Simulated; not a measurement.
# BGeNH (doublet): correlated methods under varied settings, part 2 of 2

Gaussian basis; the settings change from run to run. The steps go on from the part before.

## (9) BCCD on ROHF/STO-3G

in.yaml

```yaml
crystal:
  periodic: [false, false, false]
  atoms:
    - {symbol: B, position_ang: [-0.000019, -0.303817, 0.981005]}
    - {symbol: N, position_ang: [0.000023, -0.228496, -0.380547]}
    - {symbol: Ge, position_ang: [-0.000002, -0.146228, -2.270355]}
    - {symbol: H, position_ang: [-0.000002, 0.678541, 1.669897]}
basis:
  gaussian: {orbitals: STO-3G}
magnetization: {spin_polarized: false, initial_magnetization: 1}
hamiltonian: {pseudopotentials: {relativity: none}}
correlation: {method: bccd, electrons: outside_noble_gas}
output: {forces: true}
```

On the command line:

```console
$ dft run in.yaml --threads 1 --pin off --events-out ev --progress --plain --max-ram 2393MiB
```

Output:

```text
Functional definition: HF
  name "HF"
  cite "Fock, Z. Phys. 61, 126 (1930) doi:10.1007/BF01340294"
  parent pbe
  exchange = exact_x
  correlation = 0
319 factors; integrals over basis functions are off by at most 6.4e-5 eV
mean field evaluation 1: about -57965.5494 eV, gradient 2.7e1 eV
mean field evaluation 2: about -57965.5816 eV, gradient 2.7e1 eV
mean field evaluation 4: about -57968.6594 eV, gradient 2.7e0 eV
mean field evaluation 8: about -57969.0920 eV, gradient 3.5e-1 eV
mean field evaluation 16: about -57965.5484 eV, gradient 2.7e1 eV
mean field evaluation 32: about -57967.9823 eV, gradient 4.9e0 eV
mean field evaluation 64: about -57965.4438 eV, gradient 7.3e0 eV
mean field evaluation 96: about -57963.1668 eV, gradient 2.5e-2 eV
mean field evaluation 128: about -57965.2065 eV, gradient 2.1e-1 eV
mean field evaluation 160: about -57964.5783 eV, gradient 1.8e-2 eV
mean field -57969.09383956 eV, -2130.3249057408 hartree, gradient 1.3e-6 eV, S^2 0.750000; 7 other end points of the search recorded, 0 dependent functions left out
mean field evaluation 192: about -57970.2888 eV, gradient 9.4e-5 eV
mean field evaluation 224: about -57965.7037 eV, gradient 2.3e1 eV
mean field evaluation 256: about -57969.8455 eV, gradient 7.3e-1 eV
mean field evaluation 288: about -57970.2888 eV, gradient 5.3e-6 eV
determinant -57969.09383956 eV, -2130.3249057408 hartree, with singles and doubles -57974.52531638 eV, -2130.5245088324 hartree
determinant -57968.90891148 eV, -2130.3181097591 hartree, with singles and doubles -57974.20004063 eV, -2130.5125551690 hartree
determinant -57969.09383956 eV, -2130.3249057408 hartree, with singles and doubles -57974.53722677 eV, -2130.5249465312 hartree
determinant -57968.90891148 eV, -2130.3181097591 hartree, with singles and doubles -57974.20136373 eV, -2130.5126037921 hartree
determinant -57968.69645075 eV, -2130.3103019712 hartree, with singles and doubles -57974.54259699 eV, -2130.5251438831 hartree
determinant -57968.69645075 eV, -2130.3103019712 hartree, with singles and doubles -57974.54502827 eV, -2130.5252332309 hartree
unrestricted determinant -57970.28880386 eV, -2130.3688198688 hartree, S^2 1.3692
16 core orbitals not correlated, not the lowest: weight in the atoms' cores, before any rotation towards them, 0.595 or more for the frozen orbitals, at most 0.462 for the correlated occupied ones
reference -57969.09383956 eV, -2130.3249057408 hartree; 7, 6 occupied and 6, 7 virtual orbitals, 319 factors
second order -4.87143739 eV of doubles, -0.02917702 eV of singles
cycle   1  -5.44290749 eV  change    4.8e-4 eV  update   5.0e-2
cycle   2  -5.41237473 eV  change    3.1e-2 eV  update   2.5e-2
cycle   3  -5.42633985 eV  change   -1.4e-2 eV  update   1.1e-2
cycle   4  -5.40805317 eV  change    1.8e-2 eV  update   7.2e-3
cycle   5  -5.40843638 eV  change   -3.8e-4 eV  update   4.2e-3
cycle   6  -5.40727414 eV  change    1.2e-3 eV  update   1.9e-3
cycle   7  -5.40677714 eV  change    5.0e-4 eV  update   1.0e-3
cycle   8  -5.40751267 eV  change   -7.4e-4 eV  update   6.4e-4
cycle   9  -5.40760686 eV  change   -9.4e-5 eV  update   3.9e-4
cycle  10  -5.40780208 eV  change   -2.0e-4 eV  update   2.1e-4
cycle  11  -5.40785497 eV  change   -5.3e-5 eV  update   7.6e-5
cycle  12  -5.40783759 eV  change    1.7e-5 eV  update   3.7e-5
cycle  13  -5.40785810 eV  change   -2.1e-5 eV  update   1.5e-5
cycle  14  -5.40787093 eV  change   -1.3e-5 eV  update   7.2e-6
cycle  15  -5.40786515 eV  change    5.8e-6 eV  update   3.8e-6
cycle  16  -5.40786918 eV  change   -4.0e-6 eV  update   2.1e-6
cycle  17  -5.40786977 eV  change   -5.9e-7 eV  update   9.9e-7
cycle  18  -5.40786967 eV  change    9.7e-8 eV  update   5.7e-7
cycle  19  -5.40786998 eV  change   -3.1e-7 eV  update   2.3e-7
cycle  20  -5.40786972 eV  change    2.6e-7 eV  update   1.4e-7
cycle  21  -5.40786984 eV  change   -1.2e-7 eV  update   1.2e-7
cycle  22  -5.40786979 eV  change    4.9e-8 eV  update   8.9e-8
cycle  23  -5.40786974 eV  change    5.1e-8 eV  update   8.4e-8
WARN: the results are in doubt because among natural orbitals full CI differs from the method by -0.160 eV
the calculation of the forces begins
Total energy: -57974.50170930 eV, -2130.5236412881 hartree
Atom 0 at    -0.000019    -0.303817     0.981005 Å, force     0.000218     2.191014    -5.334763 eV/Å
Atom 1 at     0.000023    -0.228496    -0.380547 Å, force    -0.000227    -0.612276     0.539960 eV/Å
Atom 2 at    -0.000002    -0.146228    -2.270355 Å, force     0.000053    -0.388237     4.213380 eV/Å
Atom 3 at    -0.000002     0.678541     1.669897 Å, force    -0.000044    -1.190501     0.581423 eV/Å
Dipole moment:    -0.000004    -0.044612    -0.388682 e Å
In doubt: among natural orbitals full CI differs from the method by -0.160 eV
```

Run time: 2.6 s. Hardware: 1 thread of Arm Neoverse V1, shared host.

From the report: correlation -5.4079 eV; largest double amplitude 0.11. The program marks this result as in doubt; its last lines say why.

## (10) BCCD(T) on UHF/cc-pVDZ

in.yaml

```yaml
crystal:
  periodic: [false, false, false]
  atoms:
    - {symbol: B, position_ang: [-0.000019, -0.303817, 0.981005]}
    - {symbol: N, position_ang: [0.000023, -0.228496, -0.380547]}
    - {symbol: Ge, position_ang: [-0.000002, -0.146228, -2.270355]}
    - {symbol: H, position_ang: [-0.000002, 0.678541, 1.669897]}
basis:
  gaussian: {orbitals: cc-pVDZ}
magnetization: {spin_polarized: true, initial_magnetization: 1}
correlation: {method: bccd_t, electrons: outside_noble_gas}
```

Launched as before.

Output:

```text
Functional definition: HF
  name "HF"
  cite "Fock, Z. Phys. 61, 126 (1930) doi:10.1007/BF01340294"
  parent pbe
  exchange = exact_x
  correlation = 0
640 factors; integrals over basis functions are off by at most 9.0e-4 eV
mean field evaluation 1: about -58634.9199 eV, gradient 2.8e1 eV
mean field evaluation 2: about -58634.9702 eV, gradient 2.8e1 eV
mean field evaluation 4: about -58639.9242 eV, gradient 3.4e0 eV
mean field evaluation 8: about -58640.8327 eV, gradient 8.8e-1 eV
mean field evaluation 16: about -58640.8762 eV, gradient 2.0e-6 eV
mean field evaluation 32: about -58632.4135 eV, gradient 1.7e1 eV
mean field evaluation 64: about -58636.3188 eV, gradient 2.7e1 eV
mean field evaluation 96: about -58640.2125 eV, gradient 1.1e0 eV
mean field evaluation 128: about -58640.2736 eV, gradient 3.3e-2 eV
mean field evaluation 160: about -58639.5276 eV, gradient 1.5e0 eV
mean field evaluation 192: about -58637.2883 eV, gradient 2.8e-2 eV
mean field evaluation 224: about -58638.2307 eV, gradient 6.7e-3 eV
mean field evaluation 256: about -58635.5024 eV, gradient 6.6e0 eV
mean field evaluation 288: about -58639.2096 eV, gradient 9.1e-1 eV
mean field evaluation 320: about -58639.5530 eV, gradient 1.9e0 eV
mean field evaluation 352: about -58634.9872 eV, gradient 1.6e1 eV
mean field evaluation 384: about -58638.2307 eV, gradient 3.2e-2 eV
mean field evaluation 416: about -58640.1441 eV, gradient 8.7e-4 eV
mean field evaluation 448: about -58638.7740 eV, gradient 4.0e0 eV
mean field evaluation 480: about -58640.1989 eV, gradient 2.9e-1 eV
mean field -58640.87618108 eV, -2155.0124514412 hartree, gradient 2.3e-6 eV, S^2 1.241279; 14 other end points of the search recorded, 0 dependent functions left out
determinant -58640.87618108 eV, -2155.0124514412 hartree, with singles and doubles -58649.55173002 eV, -2155.3312719842 hartree
determinant -58640.27370574 eV, -2154.9903108809 hartree, with singles and doubles -58649.34097103 eV, -2155.3235267341 hartree
determinant -58640.26353405 eV, -2154.9899370781 hartree, with singles and doubles -58649.22020880 eV, -2155.3190888043 hartree
determinant -58640.14414898 eV, -2154.9855497575 hartree, with singles and doubles -58649.24826311 eV, -2155.3201197811 hartree
determinant -58639.62616486 eV, -2154.9665141924 hartree, with singles and doubles -58648.60119675 eV, -2155.2963405308 hartree
determinant -58639.49401767 eV, -2154.9616578728 hartree, with singles and doubles -58649.29631092 eV, -2155.3218855054 hartree
determinant -58638.23068337 eV, -2154.9152311935 hartree, with singles and doubles -58645.86905833 eV, -2155.1959362958 hartree
determinant -58637.61016628 eV, -2154.8924276112 hartree, with singles and doubles -58647.14689487 eV, -2155.2428959227 hartree
determinant -58637.51935892 eV, -2154.8890905022 hartree, with singles and doubles -58644.95910314 eV, -2155.1624960594 hartree
determinant -58640.87618108 eV, -2155.0124514412 hartree, with singles and doubles -58649.58214106 eV, -2155.3323895692 hartree
determinant -58640.27370574 eV, -2154.9903108809 hartree, with singles and doubles -58649.43362143 eV, -2155.3269315737 hartree
determinant -58640.26353405 eV, -2154.9899370781 hartree, with singles and doubles -58649.23831905 eV, -2155.3197543435 hartree
determinant -58640.14414898 eV, -2154.9855497575 hartree, with singles and doubles -58649.25210744 eV, -2155.3202610575 hartree
determinant -58639.49401767 eV, -2154.9616578728 hartree, with singles and doubles -58649.40109473 eV, -2155.3257362393 hartree
16 core orbitals not correlated: weight in the atoms' cores, before any rotation towards them, 0.999 or more for the frozen orbitals, at most 0.001 for the correlated occupied ones
reference -58640.87618108 eV, -2155.0124514412 hartree; 7, 6 occupied and 37, 38 virtual orbitals, 640 factors
second order -7.44497248 eV of doubles, -0.00000000 eV of singles
cycle   1  -8.62399927 eV  change    8.2e-2 eV  update   4.7e-2
cycle   2  -8.68626376 eV  change   -6.2e-2 eV  update   1.7e-2
cycle   3  -8.66384723 eV  change    2.2e-2 eV  update   1.2e-2
cycle   4  -8.64671376 eV  change    1.7e-2 eV  update   7.7e-3
cycle   5  -8.64514600 eV  change    1.6e-3 eV  update   4.6e-3
cycle   6  -8.64576878 eV  change   -6.2e-4 eV  update   2.8e-3
cycle   7  -8.64596622 eV  change   -2.0e-4 eV  update   1.9e-3
cycle   8  -8.64661798 eV  change   -6.5e-4 eV  update   1.3e-3
cycle   9  -8.64636891 eV  change    2.5e-4 eV  update   7.7e-4
cycle  10  -8.64627523 eV  change    9.4e-5 eV  update   4.3e-4
cycle  11  -8.64629175 eV  change   -1.7e-5 eV  update   2.3e-4
cycle  12  -8.64604802 eV  change    2.4e-4 eV  update   1.2e-4
cycle  13  -8.64602774 eV  change    2.0e-5 eV  update   6.1e-5
cycle  14  -8.64600010 eV  change    2.8e-5 eV  update   3.2e-5
cycle  15  -8.64599625 eV  change    3.8e-6 eV  update   1.7e-5
cycle  16  -8.64600825 eV  change   -1.2e-5 eV  update   8.1e-6
perturbative correction -0.51933462 eV, -0.0190851951 hartree
Total energy: -58650.04152394 eV, -2155.3492715789 hartree
```

It took 29 s on 1 thread of Arm Neoverse V1, shared host.

From the report: ⟨S²⟩ of the determinant 1.241 (pure doublet: 0.75); correlation -9.1653 eV; largest double amplitude 0.09.

## (11) The runs in one table

 † marks a result that the program doubts.

| level | correlated | functions | energy (eV) | time |
| --- | --- | --- | --- | --- |
| HF (ROHF)/cc-pVDZ (relativity set) |  | 60 | -59106.8857 | 2.2 s |
| HF (ROHF)/cc-pVDZ (relativity set) |  | 60 | -59106.8878 | 0.78 s |
| MP2 on ROHF/STO-3G | valence | 29 | -57974.0261 | 0.63 s |
| CASSCF(5,3)/6-31G |  | 49 | -58631.2184 | 4.1 s |
| NEVPT4(SD)(7,4)/STO-3G (mean of several states) † | all | 29 | -57971.4686 | 1.6 s |
| MP2 on UHF/cc-pVDZ | valence | 60 | -58648.7681 | 3.9 s |
| BCCD on UHF/6-31G | outside noble gas | 49 | -58637.7426 | 16 s |
| BCCD on ROHF/STO-3G † | outside noble gas | 29 | -57974.5017 | 2.6 s |
| BCCD(T) on UHF/cc-pVDZ | outside noble gas | 60 | -58650.0415 | 29 s |

## (12) Outcome

The summary covers parts 1 to 2.

| quantity | value |
| --- | --- |
| runs | 9 |
| quickest | MP2 on ROHF/STO-3G, 0.63 s |
| slowest | BCCD(T) on UHF/cc-pVDZ, 29 s |

In words: Total energies in different bases, with other cores or another treatment of relativity can't be set against each other. «valence» and «outside noble gas» are the program's key words; the logs give how many orbitals each freezes, and for Ga to Kr the 3d shell needn't follow the word's plain sense. BCCD(T) on UHF/cc-pVDZ took 45 times as long as MP2 on ROHF/STO-3G; the jobs differ in more than the method.
